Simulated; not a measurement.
# AsF2+ (singlet): correlated methods under varied settings

What do other methods and options give for AsF2+ (singlet) at this geometry, and how long do they take?

Method: the settings change from run to run; program: unnamed code, Gaussian basis.

21 further runs of the same task are left out: 7 that didn't finish, 14 set aside as unsound or not needed.

## (1) The system

The geometry is a PBE0/def2-TZVP stationary point (not a proven minimum) of the parent state, kept for this charge and spin. No spin-orbit coupling is included. The filled d shell of As may be among the frozen orbitals whatever the setting's name suggests; the logs give the count.

3 atoms, charge 1, spin multiplicity 1.

Atoms are counted from 1 here; the program's logs count them from 0.

Bond lengths: As1–F2 1.730 Å, As1–F3 1.730 Å. Angles: F2–As1–F3 96.5°.

As a file:

| atom | x (Å) | y (Å) | z (Å) |
| --- | --- | --- | --- |
| As1 | 0.0000 | -0.3875 | 0.0000 |
| F2 | 0.0000 | 0.7641 | -1.2906 |
| F3 | 0.0000 | 0.7641 | 1.2906 |

## (2) CCSD on RHF/STO-3G

in.yaml

```yaml
crystal:
  periodic: [false, false, false]
  atoms:
    - {symbol: As, position_ang: [0.000000, -0.387542, 0.000000]}
    - {symbol: F, position_ang: [0.000000, 0.764150, -1.290593]}
    - {symbol: F, position_ang: [0.000000, 0.764150, 1.290593]}
basis:
  gaussian: {orbitals: STO-3G}
total_charge: 1
magnetization: {spin_polarized: false}
correlation: {method: ccsd, electrons: outside_noble_gas}
accuracy: high
```

Run with:

```sh
$ dft run in.yaml --threads 1 --pin off --events-out ev --progress --plain --max-ram 2393MiB
```

Standard output:

```text
Functional definition: HF
  name "HF"
  cite "Fock, Z. Phys. 61, 126 (1930) doi:10.1007/BF01340294"
  parent pbe
  exchange = exact_x
  correlation = 0
424 factors; integrals over basis functions are off by at most 3.8e-8 eV
mean field evaluation 1: about -65439.2042 eV, gradient 3.4e1 eV
mean field evaluation 2: about -65439.2872 eV, gradient 3.4e1 eV
mean field evaluation 4: about -65445.9412 eV, gradient 2.4e0 eV
mean field evaluation 8: about -65446.0157 eV, gradient 6.6e-2 eV
mean field evaluation 16: about -65444.0913 eV, gradient 2.1e1 eV
mean field -65446.01572358 eV, -2405.0967169387 hartree, gradient 6.6e-9 eV, S^2 0.000000; 0 other end points of the search recorded, 0 dependent functions left out
16 core orbitals not correlated, not the lowest: weight in the atoms' cores, before any rotation towards them, 0.927 or more for the frozen orbitals, at most 0.069 for the correlated occupied ones
reference -65446.01572358 eV, -2405.0967169387 hartree; 9, 9 occupied and 3, 3 virtual orbitals, 424 factors
second order -2.88603125 eV of doubles, -0.00000000 eV of singles
cycle   1  -2.80449760 eV  change    8.2e-2 eV  update   1.7e-1
cycle   2  -3.24625195 eV  change   -4.4e-1 eV  update   7.1e-2
cycle   3  -3.33929995 eV  change   -9.3e-2 eV  update   4.4e-2
cycle   4  -3.34501047 eV  change   -5.7e-3 eV  update   1.0e-2
cycle   5  -3.34543269 eV  change   -4.2e-4 eV  update   3.6e-3
cycle   6  -3.34650293 eV  change   -1.1e-3 eV  update   1.5e-3
cycle   7  -3.34580424 eV  change    7.0e-4 eV  update   3.6e-4
cycle   8  -3.34537061 eV  change    4.3e-4 eV  update   1.7e-4
cycle   9  -3.34548997 eV  change   -1.2e-4 eV  update   5.1e-5
cycle  10  -3.34551516 eV  change   -2.5e-5 eV  update   1.5e-5
cycle  11  -3.34551415 eV  change    1.0e-6 eV  update   5.2e-6
cycle  12  -3.34551456 eV  change   -4.2e-7 eV  update   1.8e-6
cycle  13  -3.34551400 eV  change    5.6e-7 eV  update   7.1e-7
cycle  14  -3.34551419 eV  change   -1.9e-7 eV  update   2.9e-7
cycle  15  -3.34551438 eV  change   -1.9e-7 eV  update   9.1e-8
cycle  16  -3.34551439 eV  change   -9.8e-9 eV  update   3.9e-8
cycle  17  -3.34551340 eV  change    9.9e-7 eV  update   1.5e-7
cycle  18  -3.34551332 eV  change    8.5e-8 eV  update   8.9e-8
cycle  19  -3.34551326 eV  change    5.7e-8 eV  update   2.3e-8
cycle  20  -3.34551325 eV  change    1.1e-8 eV  update   8.4e-9
cycle  21  -3.34551325 eV  change   -2.7e-9 eV  update   2.4e-9
cycle  22  -3.34551325 eV  change  -1.4e-10 eV  update  8.5e-10
WARN: the results are in doubt because among natural orbitals full CI differs from the method by -0.346 eV
Total energy: -65449.36123683 eV, -2405.2196622831 hartree
In doubt: among natural orbitals full CI differs from the method by -0.346 eV
```

It took 0.33 s on 1 thread of Arm Neoverse V2, shared host.

From the report: correlation -3.3455 eV; T1 0.039; largest double amplitude 0.08. Mind the lines of doubt at the end of the log.

## (3) BCCD on UHF/cc-pVDZ

in.yaml

```yaml
crystal:
  periodic: [false, false, false]
  atoms:
    - {symbol: As, position_ang: [0.000000, -0.387542, 0.000000]}
    - {symbol: F, position_ang: [0.000000, 0.764150, -1.290593]}
    - {symbol: F, position_ang: [0.000000, 0.764150, 1.290593]}
basis:
  gaussian: {orbitals: cc-pVDZ}
total_charge: 1
magnetization: {spin_polarized: true, initial_magnetization: 0}
correlation: {method: bccd, electrons: outside_noble_gas}
scf: {lower_state_search: off}
```

Launched as before.

Standard output:

```text
Functional definition: HF
  name "HF"
  cite "Fock, Z. Phys. 61, 126 (1930) doi:10.1007/BF01340294"
  parent pbe
  exchange = exact_x
  correlation = 0
these checks for a lower state are left out or cut short: stability, starts, cluster_reference, orbital_swaps, neighbouring_geometries, increment
588 factors; integrals over basis functions are off by at most 5.8e-4 eV
mean field evaluation 1: about -66189.3548 eV, gradient 4.8e1 eV
mean field evaluation 2: about -66189.3771 eV, gradient 4.8e1 eV
mean field evaluation 4: about -66197.8866 eV, gradient 2.0e0 eV
mean field evaluation 8: about -66197.9534 eV, gradient 2.2e-1 eV
mean field -66197.95436359 eV, -2432.7299522769 hartree, gradient 2.3e-6 eV, S^2 0.000000; 0 other end points of the search recorded, 0 dependent functions left out
16 core orbitals not correlated: weight in the atoms' cores, before any rotation towards them, 0.998 or more for the frozen orbitals, at most 0.002 for the correlated occupied ones
reference -66197.95436359 eV, -2432.7299522769 hartree; 9, 9 occupied and 30, 30 virtual orbitals, 588 factors
second order -13.09491353 eV of doubles, -0.00000000 eV of singles
cycle   1  -12.60991612 eV  change    4.8e-1 eV  update   1.4e-1
cycle   2  -13.09822533 eV  change   -4.9e-1 eV  update   6.7e-2
cycle   3  -13.21767708 eV  change   -1.2e-1 eV  update   3.0e-2
cycle   4  -13.19157460 eV  change    2.6e-2 eV  update   1.0e-2
cycle   5  -13.17619194 eV  change    1.5e-2 eV  update   4.0e-3
cycle   6  -13.17582440 eV  change    3.7e-4 eV  update   1.3e-3
cycle   7  -13.17527279 eV  change    5.5e-4 eV  update   5.0e-4
cycle   8  -13.17510380 eV  change    1.7e-4 eV  update   1.4e-4
cycle   9  -13.17513068 eV  change   -2.7e-5 eV  update   5.8e-5
cycle  10  -13.17515460 eV  change   -2.4e-5 eV  update   1.8e-5
cycle  11  -13.17514612 eV  change    8.5e-6 eV  update   9.0e-6
Total energy: -66211.12950971 eV, -2433.2141299663 hartree
Checks for a lower state left out: stability, starts, cluster_reference, orbital_swaps, neighbouring_geometries, increment
```

Run time: 1.4 s. Hardware: 1 thread of Arm Neoverse V2, shared host.

From the report: ⟨S²⟩ of the determinant 0.000 (pure singlet: 0.00); correlation -13.1751 eV; largest double amplitude 0.07.

## (4) CASSCF(4,3)/cc-pVDZ

Edit in.yaml of step 3 so:

```diff
@@ -9,4 +9,3 @@
 total_charge: 1
-magnetization: {spin_polarized: true, initial_magnetization: 0}
-correlation: {method: bccd, electrons: outside_noble_gas}
-scf: {lower_state_search: off}
+correlation: {active_space: {window: {electrons: 4, orbitals: 3}}}
+output: {forces: true}
```

The command is unchanged.

Standard output:

```text
Functional definition: HF
  name "HF"
  cite "Fock, Z. Phys. 61, 126 (1930) doi:10.1007/BF01340294"
  parent pbe
  exchange = exact_x
  correlation = 0
588 factors; integrals over basis functions are off by at most 5.8e-4 eV
mean field evaluation 1: about -66189.3000 eV, gradient 6.9e1 eV
mean field evaluation 2: about -66189.3965 eV, gradient 6.8e1 eV
mean field evaluation 4: about -66197.8586 eV, gradient 2.8e0 eV
mean field evaluation 8: about -66197.9532 eV, gradient 3.8e-1 eV
mean field evaluation 16: about -66197.9544 eV, gradient 1.3e-6 eV
mean field -66197.95436359 eV, -2432.7299522769 hartree, gradient 1.3e-6 eV, S^2 0.000000; 0 other end points of the search recorded, 0 dependent functions left out
reference -66197.95436359 eV, -2432.7299522769 hartree; 25, 25 occupied and 30, 30 virtual orbitals, 588 factors
state -66198.60765625 eV, -2432.7539603395 hartree
2 active orbitals were swapped for others, from the solution at -66198.45077479 eV, -2432.7481950519 hartree to that at -66198.60765625 eV, -2432.7539603395 hartree; typed "places" are swapped only where nearly empty or full, and so, without "given_window_search", are "orbital_numbers", "shells" and a window whose orbitals a file names under [Active]
the calculation of the forces begins
WARN: the results are in doubt because the forces break the atoms' symmetry
Total energy: -66198.60765625 eV, -2432.7539603395 hartree
Atom 0 at     0.000000    -0.387542     0.000000 Å, force     0.000000     2.817858     0.733859 eV/Å
Atom 1 at     0.000000     0.764150    -1.290593 Å, force    -0.000000    -1.081490     1.146259 eV/Å
Atom 2 at     0.000000     0.764150     1.290593 Å, force     0.000000    -1.736368    -1.880119 eV/Å
Dipole moment:    -0.000000    -0.810491    -0.042816 e Å
In doubt: the forces break the atoms' symmetry
```

Wall time 3.6 s (1 thread of Arm Neoverse V2, shared host).

From the report: 9 determinants; active occupations 2.00, 1.97, 0.03. The program marks this result as in doubt; its last lines say why.

## (5) HF/cc-pVDZ

Edit in.yaml of step 4 so:

```diff
@@ -9,3 +9,4 @@
 total_charge: 1
-correlation: {active_space: {window: {electrons: 4, orbitals: 3}}}
-output: {forces: true}
+magnetization: {spin_polarized: false}
+hamiltonian: {xc: hf}
+output: {forces: true, orbitals: {seedname: orbitals}}
```

The command is unchanged.

Standard output:

```text
Functional definition: HF
  name "HF"
  cite "Fock, Z. Phys. 61, 126 (1930) doi:10.1007/BF01340294"
  parent pbe
  exchange = exact_x
  correlation = 0
588 factors; integrals over basis functions are off by at most 5.8e-4 eV
mean field evaluation 1: about -66189.3000 eV, gradient 6.9e1 eV
mean field evaluation 2: about -66189.3965 eV, gradient 6.8e1 eV
mean field evaluation 4: about -66197.8586 eV, gradient 2.8e0 eV
mean field evaluation 8: about -66197.9532 eV, gradient 3.8e-1 eV
mean field -66197.95436359 eV, -2432.7299522769 hartree, gradient 3.4e-5 eV, S^2 0.000000; 0 other end points of the search recorded, 0 dependent functions left out
the calculation of the forces begins
reference -66197.95436359 eV, -2432.7299522769 hartree; 25, 25 occupied and 30, 30 virtual orbitals, 588 factors
Total energy: -66197.95436359 eV, -2432.7299522769 hartree
Atom 0 at     0.000000    -0.387542     0.000000 Å, force     0.000000     3.574710     0.000000 eV/Å
Atom 1 at     0.000000     0.764150    -1.290593 Å, force     0.000000    -1.787355     1.935302 eV/Å
Atom 2 at     0.000000     0.764150     1.290593 Å, force    -0.000000    -1.787355    -1.935302 eV/Å
Dipole moment:     0.000000    -0.843933     0.000000 e Å
```

Run time: 0.72 s. Hardware: 1 thread of Arm Neoverse V2, shared host.

## (6) NEVPT2(2,6)/cc-pVDZ

in.yaml

```yaml
crystal:
  periodic: [false, false, false]
  atoms:
    - {symbol: As, position_ang: [0.000000, -0.387542, 0.000000]}
    - {symbol: F, position_ang: [0.000000, 0.764150, -1.290593]}
    - {symbol: F, position_ang: [0.000000, 0.764150, 1.290593]}
basis:
  gaussian: {orbitals: cc-pVDZ, fitting: {mean_field: def2-universal-jkfit}}
total_charge: 1
correlation: {method: sc_nevpt2, electrons: outside_noble_gas, active_space: {window: {electrons: 2, orbitals: 6}}}
scf: {lower_state_search: light}
output: {forces: true}
```

Launched as before.

Standard output:

```text
Functional definition: HF
  name "HF"
  cite "Fock, Z. Phys. 61, 126 (1930) doi:10.1007/BF01340294"
  parent pbe
  exchange = exact_x
  correlation = 0
420 factors; integrals over basis functions are off by at most 1.8e-1 eV
mean field evaluation 1: about -66189.3513 eV, gradient 6.8e1 eV
mean field evaluation 2: about -66191.9289 eV, gradient 6.2e1 eV
mean field evaluation 4: about -66197.9435 eV, gradient 9.0e-1 eV
mean field evaluation 8: about -66197.9516 eV, gradient 7.0e-7 eV
mean field -66197.95159851 eV, -2432.7298506621 hartree, gradient 6.3e-7 eV, S^2 0.000000; 0 other end points of the search recorded, 0 dependent functions left out
reference -66197.95159851 eV, -2432.7298506621 hartree; 25, 25 occupied and 30, 30 virtual orbitals, 420 factors
state -66198.85291750 eV, -2432.7629735239 hartree
state -66198.85291750 eV, -2432.7629735239 hartree; corrected -66210.80552788 eV, -2433.2022238537 hartree
the calculation of the forces begins
Total energy: -66210.80552788 eV, -2433.2022238537 hartree
Atom 0 at     0.000000    -0.387542     0.000000 Å, force     0.000000     2.627912    -0.000000 eV/Å
Atom 1 at     0.000000     0.764150    -1.290593 Å, force    -0.000000    -1.313956     1.225889 eV/Å
Atom 2 at     0.000000     0.764150     1.290593 Å, force     0.000000    -1.313956    -1.225889 eV/Å
Dipole moment:    -0.000000    -0.751290     0.000000 e Å
```

Run time: 6 s. Hardware: 1 thread of Arm Neoverse V2, shared host.

From the report: 18 determinants; active occupations 1.93, 0.04, 0.02, 0.01, 0.00, 0.00.

(Continued in part 2 of 2.)
